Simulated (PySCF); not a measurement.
# From one method to the next for SbAs

Starting from one script, swap the method and compare what comes out for SbAs.

Program: PySCF 2.14.0. Level of theory: each script names its method and basis. These are calculated values, not measurements.

4 further runs of the same task are left out: 2 for a known fault of the program, 2 that didn't finish.

## Step 1: Starting geometry

SbAs: 2 atoms, charge 0, spin multiplicity 1.

Bond lengths: Sb1–As2 2.921 Å.

## Step 2: Base script

File input.py:

```python
from pyscf import gto, dft

mol = gto.M(
    atom='Sb 0 0 0; As 0 0 2.921',
    basis='sbkjc',
    ecp={'Sb': 'sbkjc', 'As': 'sbkjc'},
    charge=0,
    spin=0,
    verbose=4,
)
mf = dft.UKS(mol, xc='bhandhlyp')
mf.kernel()
mf.dip_moment()
print('orbital energies (hartree):', [e[max(0, n-3):n+3].round(4) for e, n in zip(mf.mo_energy, mol.nelec)])
```

On the command line:

```console
OMP_NUM_THREADS=1 python input.py
```

Output:

```text
PySCF version 2.14.0

[INPUT] verbose = 4
[INPUT] num. atoms = 2
[INPUT] num. electrons = 10
[INPUT] charge = 0
[INPUT] spin (= nelec alpha-beta = 2S) = 0
[INPUT] symmetry False subgroup None
[INPUT] Mole.unit = angstrom
[INPUT] Symbol           X                Y                Z      unit          X                Y                Z       unit  Magmom
[INPUT]  1 Sb     0.000000000000   0.000000000000   0.000000000000 AA    0.000000000000   0.000000000000   0.000000000000 Bohr   0.0
[INPUT]  2 As     0.000000000000   0.000000000000   2.921000000000 AA    0.000000000000   0.000000000000   5.519890009855 Bohr   0.0

nuclear repulsion = 4.52907575248203
number of shells = 8
number of NR pGTOs = 40
number of NR cGTOs = 16
basis = sbkjc
ecp = {'Sb': 'sbkjc', 'As': 'sbkjc'}

******** <class 'pyscf.dft.uks.UKS'> ********
method = UKS
initial guess = minao
damping factor = 0
level_shift factor = 0
DIIS = <class 'pyscf.scf.diis.CDIIS'>
diis_start_cycle = 1
diis_space = 8
diis_damp = 0
SCF conv_tol = 1e-09
SCF conv_tol_grad = None
SCF max_cycles = 50
direct_scf = True
direct_scf_tol = 1e-13
number electrons alpha = 5  beta = 5
XC library pyscf.dft.libxc version 7.0.0
    S. Lehtola, C. Steigemann, M. J.T. Oliveira, and M. A.L. Marques.,  SoftwareX 7, 1–5 (2018)
XC functionals = bhandhlyp
    A. D. Becke.,  J. Chem. Phys. 98, 1372 (1993)
    Defined through Gaussian implementation.
radial grids:
    Treutler-Ahlrichs [JCP 102, 346 (1995); DOI:10.1063/1.469408] (M4) radial grids

becke partition: Becke, JCP 88, 2547 (1988); DOI:10.1063/1.454033
pruning grids: <function nwchem_prune>
grids dens level: 3
symmetrized grids: False
atomic radii adjust function: <function treutler_atomic_radii_adjust>
small_rho_cutoff = 0
Set gradient conv threshold to 3.16228e-05
tot grids = 42384
init E= -11.0135268388254
[... the frontier-level lines of each cycle are left out ...]
cycle= 1 E= -11.4803495181882  delta_E= -0.467  |g|= 0.128  |ddm|= 1.63
cycle= 2 E= -11.2940608357734  delta_E= 0.186  |g|= 0.435  |ddm|= 0.674
cycle= 3 E= -11.4940144277501  delta_E= -0.2  |g|= 0.0776  |ddm|=  0.6
cycle= 4 E= -11.4999213400037  delta_E= -0.00591  |g|= 0.0133  |ddm|= 0.0757
cycle= 5 E= -11.5001032500598  delta_E= -0.000182  |g|= 0.000967  |ddm|= 0.0163
cycle= 6 E= -11.5001042863417  delta_E= -1.04e-06  |g|= 0.000431  |ddm|= 0.00176
cycle= 7 E= -11.5001045300489  delta_E= -2.44e-07  |g|= 6.02e-05  |ddm|= 0.0011
cycle= 8 E= -11.5001045352192  delta_E= -5.17e-09  |g|= 1.15e-05  |ddm|= 0.000213
cycle= 9 E= -11.5001045353498  delta_E= -1.31e-10  |g|= 5.73e-07  |ddm|= 1.5e-05
Extra cycle  E= -11.500104535343  delta_E= 6.81e-12  |g|= 2.69e-06  |ddm|= 3.61e-06
converged SCF energy = -11.500104535343  <S^2> = -3.5527137e-15  2S+1 = 1
Dipole moment(X, Y, Z, Debye): -0.00000,  0.00000, -1.03697
orbital energies (hartree): [array([-0.2938, -0.2531, -0.2531, -0.1217, -0.1217, -0.0471]), array([-0.2938, -0.2531, -0.2531, -0.1217, -0.1217, -0.0471])]
```

Wall time 1.3 s (1 thread of Arm Neoverse V1, shared host); peak memory 0.14 GiB.

In short: E(SCF) = -11.500105 Eh, 9 cycles, μ = 1.04 D.

The bond length is a typed value, not an optimised one.

## Step 3: Hse06

Variant 1 changes functional: bhandhlyp → hse06.

Changes to input.py since step 2:

```diff
@@ -10,3 +10,3 @@
 )
-mf = dft.UKS(mol, xc='bhandhlyp')
+mf = dft.UKS(mol, xc='hse06')
 mf.kernel()
```

On the command line:

```console
OMP_NUM_THREADS=1 python input.py
```

Output:

```text
PySCF version 2.14.0

[INPUT] verbose = 4
[INPUT] num. atoms = 2
[INPUT] num. electrons = 10
[INPUT] charge = 0
[INPUT] spin (= nelec alpha-beta = 2S) = 0
[INPUT] symmetry False subgroup None
[INPUT] Mole.unit = angstrom
[INPUT] Symbol           X                Y                Z      unit          X                Y                Z       unit  Magmom
[INPUT]  1 Sb     0.000000000000   0.000000000000   0.000000000000 AA    0.000000000000   0.000000000000   0.000000000000 Bohr   0.0
[INPUT]  2 As     0.000000000000   0.000000000000   2.921000000000 AA    0.000000000000   0.000000000000   5.519890009855 Bohr   0.0

nuclear repulsion = 4.52907575248203
number of shells = 8
number of NR pGTOs = 40
number of NR cGTOs = 16
basis = sbkjc
ecp = {'Sb': 'sbkjc', 'As': 'sbkjc'}

******** <class 'pyscf.dft.uks.UKS'> ********
method = UKS
initial guess = minao
damping factor = 0
level_shift factor = 0
DIIS = <class 'pyscf.scf.diis.CDIIS'>
diis_start_cycle = 1
diis_space = 8
diis_damp = 0
SCF conv_tol = 1e-09
SCF conv_tol_grad = None
SCF max_cycles = 50
direct_scf = True
direct_scf_tol = 1e-13
number electrons alpha = 5  beta = 5
XC library pyscf.dft.libxc version 7.0.0
    S. Lehtola, C. Steigemann, M. J.T. Oliveira, and M. A.L. Marques.,  SoftwareX 7, 1–5 (2018)
XC functionals = hse06
    J. Heyd, G. E. Scuseria, and M. Ernzerhof.,  J. Chem. Phys. 118, 8207 (2003)
    J. Heyd, G. E. Scuseria, and M. Ernzerhof.,  J. Chem. Phys. 124, 219906 (2006)
    A. V. Krukau, O. A. Vydrov, A. F. Izmaylov, and G. E. Scuseria.,  J. Chem. Phys. 125, 224106 (2006)
radial grids:
    Treutler-Ahlrichs [JCP 102, 346 (1995); DOI:10.1063/1.469408] (M4) radial grids

becke partition: Becke, JCP 88, 2547 (1988); DOI:10.1063/1.454033
pruning grids: <function nwchem_prune>
grids dens level: 3
symmetrized grids: False
atomic radii adjust function: <function treutler_atomic_radii_adjust>
small_rho_cutoff = 0
Set gradient conv threshold to 3.16228e-05
tot grids = 42384
init E= -11.2380047608064
[... the frontier-level lines of each cycle are left out ...]
cycle= 1 E= -11.5689709327558  delta_E= -0.331  |g|= 0.163  |ddm|= 1.63
cycle= 2 E= -10.8125531513121  delta_E= 0.756  |g|= 0.697  |ddm|= 1.24
cycle= 3 E= -11.388687708317  delta_E= -0.576  |g|= 0.437  |ddm|= 1.53
cycle= 4 E= -11.4314407895867  delta_E= -0.0428  |g|= 0.395  |ddm|= 0.0649
cycle= 5 E= -11.3873409590517  delta_E= 0.0441  |g|= 0.437  |ddm|= 0.0614
cycle= 6 E= -11.434153532763  delta_E= -0.0468  |g|= 0.391  |ddm|= 0.0704
cycle= 7 E= -11.4831589838642  delta_E= -0.049  |g|= 0.334  |ddm|= 0.0777
cycle= 8 E= -11.5990069784929  delta_E= -0.116  |g|= 0.0318  |ddm|= 0.35
cycle= 9 E= -11.5997072559183  delta_E= -0.0007  |g|= 0.0167  |ddm|= 0.0169
cycle= 10 E= -11.5999560452755  delta_E= -0.000249  |g|= 0.00455  |ddm|= 0.0131
cycle= 11 E= -11.5999755419815  delta_E= -1.95e-05  |g|= 0.000848  |ddm|= 0.00583
cycle= 12 E= -11.5999762374585  delta_E= -6.95e-07  |g|= 1.61e-05  |ddm|= 0.000934
cycle= 13 E= -11.5999762377095  delta_E= -2.51e-10  |g|= 1.26e-06  |ddm|= 1.89e-05
Extra cycle  E= -11.5999762375303  delta_E= 1.79e-10  |g|= 1.36e-05  |ddm|= 1.62e-05
converged SCF energy = -11.5999762375303  <S^2> = -2.6645353e-15  2S+1 = 1
Dipole moment(X, Y, Z, Debye): -0.00000, -0.00000, -0.91268
orbital energies (hartree): [array([-0.2564, -0.2219, -0.2219, -0.1593, -0.1593, -0.0862]), array([-0.2564, -0.2219, -0.2219, -0.1593, -0.1593, -0.0862])]
```

It took 3.4 s on 1 thread of Arm Neoverse V1, shared host.

Result: E(SCF) = -11.599976 Eh, 13 cycles, μ = 0.91 D.

## Step 4: NEVPT2 (ROHF)

Variant 2 changes step after the SCF: none → nevpt2; SCF type: UKS → ROHF; functional: bhandhlyp → none (Hartree–Fock); active space: none → 6 electrons in 6 orbitals.

File input.py:

```python
from pyscf import gto, scf, mcscf, mrpt

mol = gto.M(
    atom='Sb 0 0 0; As 0 0 2.921',
    basis='sbkjc',
    ecp={'Sb': 'sbkjc', 'As': 'sbkjc'},
    charge=0,
    spin=0,
    verbose=4,
)
mf = scf.ROHF(mol)
mf.kernel()
mc = mcscf.CASSCF(mf, 6, 6)
mc.kernel()
mc.analyze()
mrpt.NEVPT(mc).kernel()
mf.dip_moment()
print('orbital energies (hartree):', mf.mo_energy[..., max(0, mol.nelec[1]-3):mol.nelec[0]+3].round(4))
```

On the command line:

```console
OMP_NUM_THREADS=1 python input.py
```

Output:

```text
PySCF version 2.14.0

[INPUT] verbose = 4
[INPUT] num. atoms = 2
[INPUT] num. electrons = 10
[INPUT] charge = 0
[INPUT] spin (= nelec alpha-beta = 2S) = 0
[INPUT] symmetry False subgroup None
[INPUT] Mole.unit = angstrom
[INPUT] Symbol           X                Y                Z      unit          X                Y                Z       unit  Magmom
[INPUT]  1 Sb     0.000000000000   0.000000000000   0.000000000000 AA    0.000000000000   0.000000000000   0.000000000000 Bohr   0.0
[INPUT]  2 As     0.000000000000   0.000000000000   2.921000000000 AA    0.000000000000   0.000000000000   5.519890009855 Bohr   0.0

nuclear repulsion = 4.52907575248203
number of shells = 8
number of NR pGTOs = 40
number of NR cGTOs = 16
basis = sbkjc
ecp = {'Sb': 'sbkjc', 'As': 'sbkjc'}

******** <class 'pyscf.scf.rohf.ROHF'> ********
method = ROHF
initial guess = minao
damping factor = 0
level_shift factor = 0
DIIS = <class 'pyscf.scf.diis.CDIIS'>
diis_start_cycle = 1
diis_space = 8
diis_damp = 0
SCF conv_tol = 1e-09
SCF conv_tol_grad = None
SCF max_cycles = 50
direct_scf = True
direct_scf_tol = 1e-13
num. doubly occ = 5  num. singly occ = 0
Set gradient conv threshold to 3.16228e-05
init E= -10.5507403639578
  HOMO = -0.116711178117462  LUMO = -0.0519316031472158  gap/eV = 1.76274
cycle= 1 E= -11.2048906634805  delta_E= -0.654  |g|= 0.149  |ddm|= 1.62
  HOMO = -0.294195538715336  LUMO = -0.072589304871965  gap/eV = 6.03021
cycle= 2 E= -11.1683026751133  delta_E= 0.0366  |g|= 0.309  |ddm|= 0.382
  HOMO = -0.283638847881377  LUMO = -0.0687048839889656  gap/eV = 5.84865
cycle= 3 E= -11.2179561389534  delta_E= -0.0497  |g|= 0.0146  |ddm|= 0.263
  HOMO = -0.279736493968553  LUMO = -0.0621390925803771  gap/eV = 5.92113
cycle= 4 E= -11.2181174504645  delta_E= -0.000161  |g|= 0.00324  |ddm|= 0.027
  HOMO = -0.280437824493406  LUMO = -0.062896445286382  gap/eV = 5.91960
cycle= 5 E= -11.2181244257264  delta_E= -6.98e-06  |g|= 0.000845  |ddm|= 0.0049
  HOMO = -0.280433892552265  LUMO = -0.0629672895062999  gap/eV = 5.91757
cycle= 6 E= -11.2181256404162  delta_E= -1.21e-06  |g|= 0.000537  |ddm|= 0.00214
  HOMO = -0.280441993981389  LUMO = -0.0629309299097786  gap/eV = 5.91878
cycle= 7 E= -11.2181270930641  delta_E= -1.45e-06  |g|= 0.000254  |ddm|= 0.00452
  HOMO = -0.28043696156713  LUMO = -0.0629682026578012  gap/eV = 5.91763
cycle= 8 E= -11.2181273000561  delta_E= -2.07e-07  |g|= 1.28e-05  |ddm|= 0.00228
  HOMO = -0.280439019623388  LUMO = -0.0629618178404125  gap/eV = 5.91786
cycle= 9 E= -11.2181273003905  delta_E= -3.34e-10  |g|= 1.5e-06  |ddm|= 7.76e-05
  HOMO = -0.280438839357706  LUMO = -0.0629621131666917  gap/eV = 5.91784
Extra cycle  E= -11.2181273003872  delta_E= 3.3e-12  |g|= 2.93e-06  |ddm|= 3.8e-06
converged SCF energy = -11.2181273003872

******** <class 'pyscf.mcscf.mc1step.CASSCF'> ********
CAS (3e+3e, 6o), ncore = 2, nvir = 8
max_cycle_macro = 50
max_cycle_micro = 4
conv_tol = 1e-07
conv_tol_grad = None
orbital rotation max_stepsize = 0.02
orbital rotation threshold for CI restart = 0.01
augmented hessian ah_max_cycle = 30
augmented hessian ah_conv_tol = 1e-12
augmented hessian ah_linear dependence = 1e-14
augmented hessian ah_level shift = 1e-08
augmented hessian ah_start_tol = 2.5
augmented hessian ah_start_cycle = 3
augmented hessian ah_grad_trust_region = 3
kf_trust_region = 3
kf_interval = 4
ci_response_space = 4
ci_grad_trust_region = 3
with_dep4 0
natorb = False
canonicalization = True
sorting_mo_energy = False
ao2mo_level = 2
internal_rotation = False
******** <class 'pyscf.fci.direct_spin1.FCISolver'> ********
max. cycles = 50
conv_tol = 1e-08
davidson only = False
linear dependence = 1e-12
level shift = 0.001
max iter space = 12
nroots = 1
pspace_size = 400
spin = None
CASCI E = -11.3556804471951  S^2 = 0.0000000
Set conv_tol_grad to 0.000316228
macro iter   1 ( 21 JK    4 micro), CASSCF E = -11.3822370105684  dE = -2.65565634e-02  S^2 = 0.0000000
               |grad[o]|=0.0815  |grad[c]|=0.0311  |ddm|=0.0686  |maxRot[o]|=0.304
macro iter   2 ( 14 JK    4 micro), CASSCF E = -11.3829348705992  dE = -6.97860031e-04  S^2 = 0.0000001
               |grad[o]|=0.00904  |grad[c]|=0.00168  |ddm|=0.0128  |maxRot[o]|=0.072
macro iter   3 (  6 JK    2 micro), CASSCF E = -11.3829444770296  dE = -9.60643031e-06  S^2 = 0.0000000
               |grad[o]|=0.00131  |grad[c]|=9.37e-05  |ddm|=0.000877  |maxRot[o]|=0.00749
macro iter   4 (  3 JK    1 micro), CASSCF E = -11.3829444822410  dE = -5.21145971e-09  S^2 = 0.0000000
               |grad[o]|=3.32e-05  |grad[c]|=4.04e-05  |ddm|=2.39e-05  |maxRot[o]|=0.000143
1-step CASSCF converged in   4 macro ( 44 JK  11 micro) steps
CASSCF canonicalization
Density matrix diagonal elements [1.84183501 1.53059553 1.53059553 0.46958428 0.46958428 0.15780537]
CASSCF energy = -11.3829444822410
CASCI E = -11.3829444822410  E(CI) = -5.63206990199618  S^2 = 0.0000000
Natural occ [1.84188604 1.53059813 1.53059813 0.46958169 0.46958169 0.15775433]
Natural orbital (expansion on meta-Lowdin AOs) in CAS space
               #1        #2        #3        #4        #5
0 Sb 5s          0.03095   0.00000  -0.00000   0.00000   0.00000
0 Sb 6s          0.03551  -0.00000  -0.00000   0.00000  -0.00000
0 Sb 5px         0.00000   0.59435  -0.35030   0.49341   0.49658
0 Sb 5py         0.00000   0.35030   0.59435  -0.49658   0.49341
0 Sb 5pz        -0.69743   0.00000   0.00000   0.00000   0.00000
0 Sb 6px        -0.00000   0.12996  -0.07659   0.07296   0.07343
0 Sb 6py        -0.00000   0.07659   0.12996  -0.07343   0.07296
0 Sb 6pz        -0.07993   0.00000  -0.00000   0.00000   0.00000
1 As 4s          0.04063  -0.00000  -0.00000   0.00000  -0.00000
1 As 5s          0.04084   0.00000   0.00000  -0.00000   0.00000
1 As 4px         0.00000   0.59365  -0.34989  -0.49245  -0.49562
1 As 4py        -0.00000   0.34989   0.59365   0.49562  -0.49245
1 As 4pz         0.70118   0.00000   0.00000   0.00000   0.00000
1 As 5px        -0.00000   0.14009  -0.08257  -0.07424  -0.07472
1 As 5py        -0.00000   0.08257   0.14009   0.07472  -0.07424
1 As 5pz         0.10005  -0.00000  -0.00000   0.00000  -0.00000
               #6
0 Sb 5s          0.12322
0 Sb 6s          0.01280
0 Sb 5px        -0.00000
0 Sb 5py        -0.00000
0 Sb 5pz         0.69384
0 Sb 6px        -0.00000
0 Sb 6py         0.00000
0 Sb 6pz         0.08103
1 As 4s         -0.11813
1 As 5s         -0.01709
1 As 4px         0.00000
1 As 4py        -0.00000
1 As 4pz         0.69077
1 As 5px         0.00000
1 As 5py         0.00000
1 As 5pz         0.07251
<mo_coeff-mcscf|mo_coeff-hf>  1      1        0.98952932
<mo_coeff-mcscf|mo_coeff-hf>  2      2        0.99584778
<mo_coeff-mcscf|mo_coeff-hf>  3      3        0.98923794
<mo_coeff-mcscf|mo_coeff-hf>  4      4        0.99870909
<mo_coeff-mcscf|mo_coeff-hf>  5      5        0.99870909
<mo_coeff-mcscf|mo_coeff-hf>  6      6        0.98897159
<mo_coeff-mcscf|mo_coeff-hf>  7      7        0.98897159
<mo_coeff-mcscf|mo_coeff-hf>  8      8        0.93555709
<mo_coeff-mcscf|mo_coeff-hf>  9      9        0.92820803
<mo_coeff-mcscf|mo_coeff-hf>  10     10       0.99573957
<mo_coeff-mcscf|mo_coeff-hf>  11     11       0.99573957
<mo_coeff-mcscf|mo_coeff-hf>  12     12       0.95765619
<mo_coeff-mcscf|mo_coeff-hf>  13     13       0.97601981
<mo_coeff-mcscf|mo_coeff-hf>  14     14       0.97601981
<mo_coeff-mcscf|mo_coeff-hf>  15     15       0.99998572
<mo_coeff-mcscf|mo_coeff-hf>  16     16       0.99998209
** Largest CI components **
  [alpha occ-orbitals] [beta occ-orbitals]            CI coefficient
  [0 1 2]              [0 1 2]                        -0.731718097142
  [0 1 3]              [0 2 3]                        -0.130294279485
  [0 1 3]              [0 1 4]                         0.130294181973
  [0 1 3]              [0 2 4]                        -0.107565422046
  [0 2 3]              [0 1 3]                        -0.130294279485
  [0 2 3]              [0 2 3]                         0.253854904784
  [0 2 3]              [0 2 4]                        -0.130294181973
  [0 1 4]              [0 1 3]                         0.130294181973
  [0 1 4]              [0 1 4]                         0.253854904784
  [0 1 4]              [0 2 4]                         0.130294279485
  [0 2 4]              [0 1 3]                        -0.107565422046
  [0 2 4]              [0 2 3]                        -0.130294181973
  [0 2 4]              [0 1 4]                         0.130294279485
  [0 3 4]              [0 3 4]                        -0.183438209522
  [1 2 5]              [1 2 5]                         0.132111466169
 ** Mulliken pop on meta-lowdin orthogonal AOs  **
 ** Mulliken pop  **
pop of  0 Sb 5s           1.95670
pop of  0 Sb 6s           0.01625
pop of  0 Sb 5px          0.95863
pop of  0 Sb 5py          0.95863
pop of  0 Sb 5pz          1.00586
pop of  0 Sb 6px          0.03986
pop of  0 Sb 6py          0.03986
pop of  0 Sb 6pz          0.01431
pop of  1 As 4s           1.96197
pop of  1 As 5s           0.01333
pop of  1 As 4px          0.95600
pop of  1 As 4py          0.95600
pop of  1 As 4pz          1.01036
pop of  1 As 5px          0.04568
pop of  1 As 5py          0.04568
pop of  1 As 5pz          0.02086
 ** Mulliken atomic charges  **
charge of    0Sb =      0.00990
charge of    1As =     -0.00990
Mulliken spin population analysis on meta-Lowdin AOs:
 ** Mulliken pop on meta-lowdin orthogonal AOs  **
 ** Mulliken pop  **
pop of  0 Sb 5s          -0.00000
pop of  0 Sb 6s           0.00000
pop of  0 Sb 5px         -0.00000
pop of  0 Sb 5py         -0.00000
pop of  0 Sb 5pz         -0.00000
pop of  0 Sb 6px         -0.00000
pop of  0 Sb 6py         -0.00000
pop of  0 Sb 6pz         -0.00000
pop of  1 As 4s           0.00000
pop of  1 As 5s          -0.00000
pop of  1 As 4px          0.00000
pop of  1 As 4py          0.00000
pop of  1 As 4pz          0.00000
pop of  1 As 5px          0.00000
pop of  1 As 5py          0.00000
pop of  1 As 5pz          0.00000
 ** Mulliken atomic charges  **
charge of    0Sb =      5.00000
charge of    1As =      5.00000
spop of 0 Sb 5s        -0.00000
spop of 0 Sb 6s         0.00000
spop of 0 Sb 5px       -0.00000
spop of 0 Sb 5py       -0.00000
spop of 0 Sb 5pz       -0.00000
spop of 0 Sb 6px       -0.00000
spop of 0 Sb 6py       -0.00000
spop of 0 Sb 6pz       -0.00000
spop of 1 As 4s         0.00000
spop of 1 As 5s        -0.00000
spop of 1 As 4px        0.00000
spop of 1 As 4py        0.00000
spop of 1 As 4pz        0.00000
spop of 1 As 5px        0.00000
spop of 1 As 5py        0.00000
spop of 1 As 5pz        0.00000
Mulliken atomic spins:
spin of  0Sb =     -0.00000
spin of  1As =      0.00000

******** <class 'pyscf.mrpt.nevpt2.NEVPT'> ********
NEVPT2 (3e+3e, 6o), ncore = 2, nvir = 8
root = 0
Natural occ [1.84188604 1.53059813 1.53059813 0.46958169 0.46958169 0.15775433]
Natural orbital (expansion on meta-Lowdin AOs) in CAS space
               #1        #2        #3        #4        #5
0 Sb 5s          0.03095   0.00000  -0.00000   0.00000   0.00000
0 Sb 6s          0.03551  -0.00000  -0.00000   0.00000  -0.00000
0 Sb 5px         0.00000   0.59435  -0.35030   0.49341   0.49658
0 Sb 5py         0.00000   0.35030   0.59435  -0.49658   0.49341
0 Sb 5pz        -0.69743   0.00000   0.00000   0.00000   0.00000
0 Sb 6px        -0.00000   0.12996  -0.07659   0.07296   0.07343
0 Sb 6py        -0.00000   0.07659   0.12996  -0.07343   0.07296
0 Sb 6pz        -0.07993   0.00000  -0.00000   0.00000   0.00000
1 As 4s          0.04063  -0.00000  -0.00000   0.00000  -0.00000
1 As 5s          0.04084   0.00000   0.00000  -0.00000   0.00000
1 As 4px         0.00000   0.59365  -0.34989  -0.49245  -0.49562
1 As 4py        -0.00000   0.34989   0.59365   0.49562  -0.49245
1 As 4pz         0.70118   0.00000   0.00000   0.00000   0.00000
1 As 5px        -0.00000   0.14009  -0.08257  -0.07424  -0.07472
1 As 5py        -0.00000   0.08257   0.14009   0.07472  -0.07424
1 As 5pz         0.10005  -0.00000  -0.00000   0.00000  -0.00000
               #6
0 Sb 5s          0.12322
0 Sb 6s          0.01280
0 Sb 5px        -0.00000
0 Sb 5py        -0.00000
0 Sb 5pz         0.69384
0 Sb 6px        -0.00000
0 Sb 6py         0.00000
0 Sb 6pz         0.08103
1 As 4s         -0.11813
1 As 5s         -0.01709
1 As 4px         0.00000
1 As 4py        -0.00000
1 As 4pz         0.69077
1 As 5px         0.00000
1 As 5py         0.00000
1 As 5pz         0.07251
<CAS-nat-orb|mo-hf>  3      3        0.98922519
<CAS-nat-orb|mo-hf>  4      4        0.57218936
<CAS-nat-orb|mo-hf>  4      5        0.81854664
<CAS-nat-orb|mo-hf>  5      4        0.81854664
<CAS-nat-orb|mo-hf>  5      5       -0.57218936
<CAS-nat-orb|mo-hf>  6      7        0.96880593
<CAS-nat-orb|mo-hf>  7      6        0.96880593
<CAS-nat-orb|mo-hf>  8      8        0.93553291
Sr    (-1)',   E = -0.00222933474530
Si    (+1)',   E = -0.00086426281675
Sijrs (0)  ,   E = -0.00133948231667
Sijr  (+1) ,   E = -0.00380432796088
Srsi  (-1) ,   E = -0.00178322804866
Srs   (-2) ,   E = -0.00192079487828
Sij   (+2) ,   E = -0.00227780774120
Sir   (0)' ,   E = -0.00281598992015
Nevpt2 Energy = -0.017035228427896
Dipole moment(X, Y, Z, Debye): -0.00000,  0.00000, -1.15064
orbital energies (hartree): [-0.3338 -0.2804 -0.2804 -0.063  -0.063   0.0178]
```

It took 2.4 s on 1 thread of Arm Neoverse V1, shared host.

Result: E(SCF) = -11.218127 Eh, 9 cycles, E(CAS) − E(SCF) = -0.16482 Eh, NEVPT2 = -0.01704 Eh, μ = 1.15 D (of the SCF density).

Natural occupations of the active orbitals: 1.84, 1.53, 1.53, 0.47, 0.47, 0.16. 6 lie more than 0.1 from a whole number, so several configurations matter.

(Part 1 of 2 ends here.)
